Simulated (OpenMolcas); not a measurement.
# Au⁶⁺ among point charges: CASSCF and CASPT2 levels and susceptibility

Aim: the splitting of the states of Au⁶⁺ in the field of 6 point charges, its lowest levels with spin-orbit coupling and its magnetic susceptibility.

The numbers are computed with OpenMolcas 26.06 (state-averaged CASSCF and CASPT2, spin-orbit coupling by RASSI with atomic mean-field integrals), except any that are marked as measured or tabulated.

## 1. Starting point

```
Species                           : Au⁶⁺ (gold, Z = 79, 73 electrons)
Basis                             : ANO-RCC-VDZP [7s6p4d2f], 59 functions
Scalar Hamiltonian                : DKH2, point nucleus
Inactive shells                   : 1s 2s 2p 3s 3p 3d 4s 4p 4d 4f 5s 5p
Active space                      : 5 electrons in 5 orbitals (5d)
Some configurations of this space : 5d⁵
Orbitals                          : optimised for each spin and parity, averaged over all roots
```

Outer shells as boxes (Hund's rule):

5d5
```
5d [↑ ][↑ ][↑ ][↑ ][↑ ]
```

The ion sits among 6 point charges of -1.5 e arranged as a trigonal prism (D3h), 2.1 Å from the ion, with a polar angle of 56.0° against the regular 49.1°.

The work runs as a chain of OpenMolcas steps in one folder; each step below is one input file. Labels, J, g values, rates, χT and fits are worked out afterwards by a script from the matrices that RASSI stores.

## 2. GATEWAY and SEWARD: basis and integrals

The input, a.inp:

```
&GATEWAY
Coord
1

Au 0.0 0.0 0.0
Basis=ANO-RCC-VDZP
Group=NoSym
NoMove
AngMom=0.0 0.0 0.0
AMFI
XField
6 Angstrom 0
1.740446 0.000000 1.175095 -1.500000
-0.870223 1.507270 1.175095 -1.500000
-0.870223 -1.507270 1.175095 -1.500000
1.740446 0.000000 -1.175095 -1.500000
-0.870223 1.507270 -1.175095 -1.500000
-0.870223 -1.507270 -1.175095 -1.500000
&SEWARD
```

On the command line:

```
> OMP_NUM_THREADS=1 MOLCAS_MEM=1689 MOLCAS_PROJECT=a pymolcas a.inp > a.log
```

Standard output:

```text
Basis set label: AU.ANO-RCC...7S6P4D2F.

      Electronic valence basis set:
      ------------------
      Associated Effective Charge  79.000000 au
      Associated Actual Charge     79.000000 au
      Nuclear Model: Point charge

      Shell  nPrim  nBasis  Cartesian Spherical Contaminant
         s      24       7        X
         p      21       6        X
         d      15       4                 X
         f      11       2                 X
                  Relativistic Douglas-Kroll-Hess integrals:
                    - DKH order of Hamiltonian: 2
                    - DKH order of Properties : 0
                  Atomic mean-field integrals
```

## 3. Reference wave functions, sextets, 1 root

The input, a.inp:

```
&RASSCF
FileOrb=start.orb
Symmetry=1
Spin=6
nActEl=5 0 0
Inactive=34
Ras2=5
CIRoot=1 1 1
SDav=1
CIMx=300
Iter=120 100
PrWF=0.3
OrbListing=Nothing
MaxOrb=0
>>> COPY $Project.JobIph JOB001
```

start.orb holds the contracted functions of the basis, ordered by shell, or the orbitals of the step before.

Standard output:

```text
Wave function specifications:
      -----------------------------

      Number of closed shell electrons          68
      Number of electrons in active shells       5
      Max number of holes in RAS1 space          0
      Max nr of electrons in RAS3 space          0
      Number of inactive orbitals               34
      Number of active orbitals                  5
      Number of secondary orbitals              20
      Spin quantum number                      2.5
      State symmetry                             1
Orbital specifications:
      -----------------------

      Symmetry species                           1
                                                 a
      Frozen orbitals                            0
      Inactive orbitals                         34
      Active orbitals                            5
      RAS1 orbitals                              0
      RAS2 orbitals                              5
      RAS3 orbitals                              0
      Secondary orbitals                        20
      Deleted orbitals                           0
      Number of basis functions                 59
      Number of CSFs                             1
      Number of root(s) required                 1
      Iter CI   SX   CI       RASSCF       Energy    max ROT     max BLB   max BLB  Level Ln srch  Step   QN
          iter iter root      energy       change     param      element    value   shift minimum  type update
 Nr of preliminary CI iterations:   1
      Total energies have been shifted. Add               -18000.00 au
        1   1    8    1  -997.55281618    0.00E+00   2.28E-01*  38  51 1  6.43E-01*  0.00   0.00    SX    NO
        2   1    7    1  -998.52352934   -9.71E-01*  3.77E-02   27  56 1 -1.27E-01*  0.00   0.00    SX    NO
        3   1    6    1  -998.55201263   -2.85E-02*  1.05E-03   18  47 1  1.24E-02*  0.00   0.00    SX    NO
        4   1    5    1  -998.55209594   -8.33E-05*  2.10E-04   34  47 1  1.65E-03*  0.00   0.00    SX    NO
        5   1    4    1  -998.55209794   -2.01E-06*  8.05E-05   25  54 1  3.60E-04*  0.00   0.80    QN   YES
        6   1    3    1  -998.55209811   -1.71E-07* -2.17E-06   25  54 1  9.77E-06   0.00   1.01    QN   YES
        7   1    2    1  -998.55209811   -1.82E-10  -3.17E-07   34  44 1 -9.67E-07   0.00   1.12    QN   YES
      Convergence after  7 iterations
        8   1    2    1  -998.55209811   -7.28E-12  -3.17E-07   38  58 1  3.95E-08   0.00   1.12    QN   YES
      Natural orbitals and occupation numbers for root  1
      sym 1:   1.000000   1.000000   1.000000   1.000000   1.000000
::    RASSCF root number  1 Total energy: -18998.55209811
```

## 4. Reference wave functions, quartets, 24 roots

The input, a.inp:

```
&RASSCF
FileOrb=start.orb
Symmetry=1
Spin=4
nActEl=5 0 0
Inactive=34
Ras2=5
CIRoot=24 24 1
SDav=24
CIMx=300
Iter=120 100
PrWF=0.3
OrbListing=Nothing
MaxOrb=0
>>> COPY $Project.JobIph JOB002
```

Standard output (excerpt; [...] marks lines left out):

```text
[...]
      Number of active orbitals                  5
[...]
      Spin quantum number                      1.5
[...]
      Active orbitals                            5
[...]
      Number of CSFs                            24
      Number of root(s) required                24
[...]
      Convergence after  7 iterations
[...]
      Natural orbitals and occupation numbers for root  1
      sym 1:   0.998922   0.499581   1.501497   1.044672   0.955328
      Natural orbitals and occupation numbers for root  2
      sym 1:   0.998922   0.955328   1.044672   1.501497   0.499582
      Natural orbitals and occupation numbers for root  3
      sym 1:   0.914593   1.000000   1.085546   1.000000   0.999861
::    RASSCF root number  1 Total energy: -18998.40865810
::    RASSCF root number  2 Total energy: -18998.40865810
::    RASSCF root number  3 Total energy: -18998.40622937
[...]
::    RASSCF root number 21 Total energy: -18998.30926775
::    RASSCF root number 22 Total energy: -18998.30926775
::    RASSCF root number 23 Total energy: -18998.30917864
::    RASSCF root number 24 Total energy: -18998.30917864
```

## 5. CASSCF: doublets, 75 roots

The input, a.inp:

```
&RASSCF
FileOrb=start.orb
Symmetry=1
Spin=2
nActEl=5 0 0
Inactive=34
Ras2=5
CIRoot=75 75 1
SDav=75
CIMx=300
Iter=120 100
PrWF=0.3
OrbListing=Nothing
MaxOrb=0
>>> COPY $Project.JobIph JOB003
```

Standard output (excerpt; [...] marks lines left out):

```text
[...]
      Number of active orbitals                  5
[...]
      Spin quantum number                      0.5
[...]
      Active orbitals                            5
[...]
      Number of CSFs                            75
      Number of root(s) required                75
[...]
      Convergence after  6 iterations
[...]
      Natural orbitals and occupation numbers for root  1
      sym 1:   1.000419   0.797078   1.405852   0.999583   0.797068
      Natural orbitals and occupation numbers for root  2
      sym 1:   0.999583   0.797067   1.405852   1.000420   0.797079
      Natural orbitals and occupation numbers for root  3
      sym 1:   0.983436   0.760910   1.331459   1.164214   0.759982
::    RASSCF root number  1 Total energy: -18998.34428753
::    RASSCF root number  2 Total energy: -18998.34428753
::    RASSCF root number  3 Total energy: -18998.34385033
[...]
::    RASSCF root number 27 Total energy: -18998.29711932
::    RASSCF root number 28 Total energy: -18998.29435939
::    RASSCF root number 29 Total energy: -18998.29382233
::    RASSCF root number 30 Total energy: -18998.29381445
```

## 6. RASSI: spin-orbit coupling between the states

The input, a.inp:

```
&RASSI
NrOfJobIphs=3 1 24 75
1
1 2 3 4 5 6 7 8 9 10 11 12 13 14 15 16 17 18 19 20 21 22 23 24
1 2 3 4 5 6 7 8 9 10 11 12 13 14 15 16 17 18 19 20 21 22 23 24 25 26 27
28 29 30 31 32 33 34 35 36 37 38 39 40 41 42 43 44 45 46 47 48 49 50 51
52 53 54 55 56 57 58 59 60 61 62 63 64 65 66 67 68 69 70 71 72 73 74 75
IphNames
JOB001
JOB002
JOB003
EJob
SpinOrbit
DIPRint=1.0
SOCoupling=1000.0
Subsets=2
Property=9
'ANGMOM' 1 'ANGMOM' 2 'ANGMOM' 3 'MLTPL  1' 1 'MLTPL  1' 2 'MLTPL  1' 3
'AMFI' 1 'AMFI' 2 'AMFI' 3
SOProperty=3
'ANGMOM' 1 'ANGMOM' 2 'ANGMOM' 3
```

On the command line:

```
> OMP_NUM_THREADS=1 MOLCAS_MEM=1689 MOLCAS_PROJECT=a pymolcas a.inp > a.log
```

Standard output:

```text
SPIN-FREE ENERGIES:
  (Shifted by EMIN (a.u.) =     -18998.5520981145)

 SF State       Relative EMIN(au)   Rel lowest level(eV)    D:o, cm**(-1)      L_eff

     1             0.0000000000        0.0000000000              0.0000         0.0
     2             0.1434400177        3.9032017260          31481.4450         3.8
     3             0.1434400187        3.9032017532          31481.4452         3.8
     4             0.1458687442        3.9692907389          32014.4889         4.0
     5             0.1458687442        3.9692907389          32014.4889         4.0
     6             0.1461096942        3.9758473237          32067.3713         4.0
     7             0.1461096942        3.9758473237          32067.3713         4.0
     8             0.1461394395        3.9766567341          32073.8996         4.0
     9             0.1462298168        3.9791160252          32093.7351         4.0
    10             0.1462775800        3.9804157279          32104.2179         4.0
    11             0.1715248365        4.6674285764          37645.3503         1.0
    12             0.1731841261        4.7125801482          38009.5222         1.5
    13             0.1731841293        4.7125802333          38009.5229         1.5
    14             0.1785437079        4.8584217971          39185.8145         2.0
    15             0.1785437084        4.8584218117          39185.8146         2.0
    16             0.1789023679        4.8681814346          39264.5313         2.0
    17             0.1797102167        4.8901641190          39441.8336         1.9
    18             0.1797102182        4.8901641599          39441.8339         1.9
    26             0.2078105856        5.6548141114          45609.1517         6.0
    27             0.2078105856        5.6548141114          45609.1517         6.0
    28             0.2082477846        5.6667109026          45705.1058         5.9
    29             0.2082477853        5.6667109211          45705.1059         5.9
    30             0.2088004961        5.6817509474          45826.4119         5.9
    31             0.2088262990        5.6824530794          45832.0750         5.9
    32             0.2093060217        5.6955070010          45937.3620         6.0
    33             0.2093060226        5.6955070253          45937.3622         6.0
    34             0.2098813450        5.7111623453          46063.6308         6.0
    35             0.2098813450        5.7111623453          46063.6308         6.0
    36             0.2100924676        5.7169072844          46109.9669         6.0
    37             0.2102557384        5.7213501089          46145.8007         6.0
    38             0.2102568079        5.7213792108          46146.0354         6.0
    39             0.2335256397        6.3545563798          51252.9537         2.5
    40             0.2335256401        6.3545563924          51252.9538         2.5
    41             0.2366083109        6.4384401371          51929.5218         2.5
    42             0.2366083128        6.4384401882          51929.5222         2.5
    43             0.2395059682        6.5172894095          52565.4841         2.0
    19             0.2423649723        6.5950868729          53192.9629         3.0
    20             0.2423719565        6.5952769245          53194.4958         3.0
    21             0.2425462792        6.6000204857          53232.7552         3.0
    22             0.2428303656        6.6077508697          53295.1050         3.0
Eigenvalues of complex Hamiltonian:
   -----------------------------------
  (Shifted by EMIN (a.u.) =     -18998.5520981145)

 SO State       Relative EMIN(au)   Rel lowest level(eV)    D:o, cm**(-1)     J-value

     1            -0.0344537472        0.0000000000              0.0000         2.5
     2            -0.0344537472        0.0000000000              0.0000         2.5
     3            -0.0341144128        0.0092337617             74.4753         1.2
     4            -0.0341144128        0.0092337617             74.4753         1.2
     5            -0.0340963862        0.0097242896             78.4317         2.1
     6            -0.0340963862        0.0097242896             78.4317         2.1
     7             0.0633828831        2.6622703386          21472.6584         2.5
     8             0.0633828831        2.6622703386          21472.6584         2.5
     9             0.0674135059        2.7719491713          22357.2778         1.2
    10             0.0674135059        2.7719491713          22357.2778         1.2
    11             0.0700869375        2.8446969519          22944.0283         2.1
    12             0.0700869375        2.8446969519          22944.0283         2.1
    13             0.1048647826        3.7910503280          30576.8830         3.5
    14             0.1048647826        3.7910503280          30576.8830         3.5
    15             0.1059539708        3.8206886478          30815.9322         3.1
    16             0.1059539708        3.8206886478          30815.9322         3.1
    17             0.1079076086        3.8738498392          31244.7061         1.5
    18             0.1079076086        3.8738498392          31244.7061         1.5
    19             0.1082422351        3.8829554913          31318.1481         2.6
    20             0.1082422351        3.8829554913          31318.1481         2.6
    21             0.1102046929        3.9363566878          31748.8578         2.9
    22             0.1102046929        3.9363566878          31748.8578         2.9
    23             0.1126716104        4.0034849337          32290.2836         3.9
    24             0.1126716104        4.0034849337          32290.2836         3.9
    25             0.1139681537        4.0387656735          32574.8420         4.4
    26             0.1139681537        4.0387656735          32574.8420         4.4
    27             0.1141456089        4.0435944749          32613.7889         3.5
    28             0.1141456089        4.0435944749          32613.7889         3.5
    29             0.1141857193        4.0446859350          32622.5921         4.9
    30             0.1141857193        4.0446859350          32622.5921         4.9
    31             0.1154972580        4.0803747229          32910.4416         1.9
    32             0.1154972580        4.0803747229          32910.4416         1.9
    33             0.1165925663        4.1101795793          33150.8340         4.7
    34             0.1165925663        4.1101795793          33150.8340         4.7
    35             0.1167339136        4.1140258343          33181.8561         3.2
    36             0.1167339136        4.1140258343          33181.8561         3.2
    37             0.1201681124        4.2074751458          33935.5757         2.8
    38             0.1201681124        4.2074751458          33935.5757         2.8
    39             0.1209097880        4.2276571663          34098.3546         4.3
    40             0.1209097880        4.2276571663          34098.3546         4.3
    41             0.1216132797        4.2468001511          34252.7532         2.6
Weights of the five most important spin-orbit-free states for each spin-orbit state.

 SO State  Total energy (au)           Spin-free states, spin, and weights
 -------------------------------------------------------------------------------------------------------
    1        -0.034454       1 2.5  0.7885   11 1.5  0.1000   12 1.5  0.0345   13 1.5  0.0345   43 0.5  0.0116
    2        -0.034454       1 2.5  0.7885   11 1.5  0.1000   12 1.5  0.0345   13 1.5  0.0345   43 0.5  0.0116
    3        -0.034114       1 2.5  0.7946   13 1.5  0.0571   12 1.5  0.0571   18 1.5  0.0198   17 1.5  0.0198
    4        -0.034114       1 2.5  0.7946   13 1.5  0.0571   12 1.5  0.0571   18 1.5  0.0198   17 1.5  0.0198
    5        -0.034096       1 2.5  0.7958   11 1.5  0.0666   13 1.5  0.0426   12 1.5  0.0426   16 1.5  0.0070
    6        -0.034096       1 2.5  0.7958   11 1.5  0.0666   13 1.5  0.0426   12 1.5  0.0426   16 1.5  0.0070
    7         0.063383      46 0.5  0.0890    1 2.5  0.0882   40 0.5  0.0844   39 0.5  0.0844    2 1.5  0.0842
    8         0.063383      46 0.5  0.0890    1 2.5  0.0882   40 0.5  0.0844   39 0.5  0.0844    2 1.5  0.0842
    9         0.067414       6 1.5  0.0941    7 1.5  0.0941   42 0.5  0.0846   41 0.5  0.0846    1 2.5  0.0827
   10         0.067414       6 1.5  0.0941    7 1.5  0.0941   42 0.5  0.0846   41 0.5  0.0846    1 2.5  0.0827
   11         0.070087      47 0.5  0.0805   48 0.5  0.0805    1 2.5  0.0798   16 1.5  0.0637    9 1.5  0.0632
   12         0.070087      47 0.5  0.0805   48 0.5  0.0805    1 2.5  0.0798   16 1.5  0.0637    9 1.5  0.0632
```

These steps: 29 s of run time, 1 thread, shared host.

States without spin-orbit coupling:

```csv
state,degeneracy,E (cm-1),free-ion L (%)
6A1,1,0,S (100)
4E,2,31481,G (92)
4E,2,32014,G (100)
4E,2,32067,G (100)
4A1,1,32074,G (100)
4A2,1,32094,G (100)
4A1,1,32104,G (100)
4A2,1,37645,P (100)
4E,2,38010,P (82)
4E,2,39186,D (99)
4A1,1,39265,D (100)
4E,2,39442,D (89)
2E,2,45609,I (96)
2E,2,45705,I (95)
2A1,1,45826,I (97)
2A2,1,45832,I (97)
2E,2,45937,I (98)
2E,2,46064,I (100)
2A1,1,46110,I (100)
doublet,2,46146,I (100)
2E,2,51253,D (67)
2E,2,51930,D (84)
2A1,1,52565,D (100)
4A2,1,53193,F (100)
```

With spin-orbit coupling:

```csv
E (cm-1),Degeneracy,Label,2S+1,g
0.0,2,E1/2,6,1.90 5.70 5.70
74.5,2,E1/2,6,0.00 0.00 9.52
78.4,2,E3/2,6,0.00 0.00 5.72
21473,2,E1/2,4,0.84 3.06 3.06
22357,2,E1/2,4,0.00 0.00 5.23
22944,2,E3/2,4,0.00 0.00 3.07
30577,2,E1/2,4,1.48 4.28 4.28
30816,2,E3/2,4,0.00 0.00 3.66
31245,2,E1/2,4,0.10 0.10 7.47
31318,2,E1/2,4,0.10 0.10 5.35
31749,2,E1/2,4,1.76 3.57 3.57
32290,2,E3/2,4,0.00 0.00 3.64
32575,2,E1/2,4,0.40 0.40 8.23
32614,2,E3/2,4,0.00 0.00 10.65
32623,2,E1/2,4,0.39 0.39 5.88
32910,2,E1/2,4,0.00 0.00 13.29
33151,2,E1/2,4,1.21 4.82 4.82
33182,2,E3/2,4,0.00 0.00 4.00
33936,2,E3/2,4,0.00 0.00 2.86
34098,2,E1/2,4,1.18 4.47 4.47
34253,2,E1/2,4,0.01 0.01 5.41
34652,2,E3/2,4,0.00 0.00 3.62
34765,2,E3/2,4,0.00 0.00 10.70
34790,2,E1/2,4,0.52 2.90 2.90
```

The table of states holds 24 of 66 computed; the rest, higher up, is left out. Labels of spin-orbit levels are those of the rotation subgroup (D3 for D3h). Principal g values are given for doublets only; a zero marks a field direction without first-order Zeeman splitting.

Powder χT (cm³ K/mol): 2.21 at 2 K, 2.30 at 5 K, 2.46 at 10 K, 2.79 at 20 K, 3.50 at 50 K, 3.83 at 100 K, 3.90 at 150 K, 3.93 at 200 K, 3.94 at 250 K, 3.95 at 300 K.

(Part 1 of 2 ends here.)

Of two timed runs behind this, the shorter needed 23 s of wall time and the longer 29 s, on one thread (processor not recorded).
